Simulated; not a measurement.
**Hf3B2Ru: a trial structure relaxed**

Aim: relax a trial structure of Hf3B2Ru and see where it ends.

Program: an electronic-structure code. Level of theory: DFT PBE, scalar-relativistic, plane waves, PAW. These are calculated values, not measurements.

### 1 The structure to begin with

Symmetry: Cmmm, No. 65, orthorhombic system. Conventional cell: a = 4.955 Å, b = 8.302 Å, c = 3.891 Å, α = 90.00°, β = 90.00°, γ = 90.00°. Hf (site symmetry m2m) has 5 Hf at 2.36 to 2.89 Å and 4 B at 2.42 Å and 3 Ru at 2.81 to 2.82 Å in its first shell of neighbours. Around Hf (site symmetry mmm) lie 4 Hf at 2.36 Å and 4 B at 2.42 Å. Around B (site symmetry 2/m) lie 6 Hf at 2.42 Å and 2 B at 2.48 Å and 4 Ru at 3.10 Å. Ru (site symmetry mmm) has 10 Hf at 2.81 to 3.15 Å and 8 B at 3.10 Å in its first shell of neighbours.

Coordinates:

```cif
data_structure
_symmetry_space_group_name_H-M 'Cmmm'
_symmetry_Int_Tables_number 65
_cell_length_a 4.9546
_cell_length_b 8.3017
_cell_length_c 3.8905
_cell_angle_alpha 90.000
_cell_angle_beta 90.000
_cell_angle_gamma 90.000
_cell_volume 160.02
loop_
_atom_site_label
_atom_site_type_symbol
_atom_site_symmetry_multiplicity
_atom_site_Wyckoff_symbol
_atom_site_fract_x
_atom_site_fract_y
_atom_site_fract_z
_atom_site_occupancy
Hf1 Hf 4 i 0.50000 0.33987 0.00000 1
Hf2 Hf 2 d 0.00000 0.00000 0.50000 1
B1 B 4 f 0.25000 0.25000 0.50000 1
Ru1 Ru 2 b 0.50000 0.00000 0.00000 1
```

The cell is invented: species swapped into a database cell of CeGa2Cu3 (Cmmm, No. 65), with Ru on the Ce sites, B on the Ga sites and Hf on the Cu sites. Lengths come from tabulated atomic sizes and are only a guess.

### 2 Probe: one point on a coarse mesh

input.yaml reads:

```yaml
crystal:
  lattice:
    - [2.47729233, -4.15086445, 0.0]
    - [2.47729233, 4.15086445, 0.0]
    - [0.0, 0.0, 3.89054319]
  atoms:
    - { symbol: Hf, position: [0.1601293, 0.8398707, 0.0] }
    - { symbol: Hf, position: [0.8398707, 0.1601293, 0.0] }
    - { symbol: Hf, position: [0.0, 0.0, 0.5] }
    - { symbol: B, position: [0.0, 0.5, 0.5] }
    - { symbol: B, position: [0.5, 0.0, 0.5] }
    - { symbol: Ru, position: [0.5, 0.5, 0.0] }
basis:
  ecutwfc: 420
kpoints:
  mp_grid: { grid: [4, 4, 4] }
hamiltonian:
  xc: pbe
scf:
  occupations: { method: gaussian, width: 0.1 }
  lower_state_search: "off"
output:
  forces: true
  stress: true
  eigenvalues: true
```

Command:

```console
$ dft run input.yaml --threads 1 --pin off --max-ram 2560MiB --backend cpu --events-out ev --progress --plain --runs-dir out
```

The program printed, shortened:

```text
Warning: RAYON_NUM_THREADS=1 ignored (pool sized by the plan → 1); use --threads N
[...]
Pseudopotentials: kind: paw
Pseudopotential: Hf, paw, valence charge 26, recommended cutoff 420 eV (normal), Hf.paw
Pseudopotential: B, paw, valence charge 3, recommended cutoff 420 eV (normal), B.paw
Pseudopotential: Ru, paw, valence charge 16, recommended cutoff 420 eV (normal), Ru.paw
Functional definition: PBE
[...]
Crystal: 6 atoms, lattice volume = 80.012 Å³
Basis set: ecut = 420 eV, 1589 PW (Γ), exchange–correlation on 72×72×54 points (8 copies of the dense FFT grid, shifted against one another)
Bands: 60, of which v1, the nominal top of the filled ones, is band 50 counted from 1 (49 counted from 0)
Symmetry: 8 space group operations
[...]
SCF converged after 9 iterations
Free energy (F): -53346.693844 eV
[...]
E sigma→0 (E₀):  -53346.679069 eV
Entropy (-TS):   -0.029550 eV (-4.925 meV/atom)
Fermi energy:    22.059018 eV
[...]
--- Forces (eV/Å), atoms counted from 1 ---
  atom   1  Hf     0.00000000    -7.18383928     0.00000000
  atom   2  Hf     0.00000000     7.18383928     0.00000000
  atom   3  Hf    -0.00000000     0.00000000     0.00000000
  atom   4  B      0.00000000     0.00000000     0.00000000
  atom   5  B      0.00000000     0.00000000     0.00000000
  atom   6  Ru    -0.00000000     0.00000000     0.00000000
[...]
--- Stress (GPa, compression-positive) ---
       12.394865       0.000000       0.000000
        0.000000      48.164987       0.000000
        0.000000       0.000000      75.501478
  P = ⅓ Tr σ = 45.3538 GPa (453.538 kbar)
--- Band table (eV; the first three rows and the last of 21) ---
[...]
```

It took 20 s on 1 thread of Intel Xeon at 2.50GHz (Skylake/Cascade Lake), shared host; peak memory 0.43 GiB.

The probe gives pressure 45.4 GPa, largest force 7.18 eV/Å, gap on this mesh none (metal). A cheap, loose relaxation comes first.

[end of part 1 of 3]
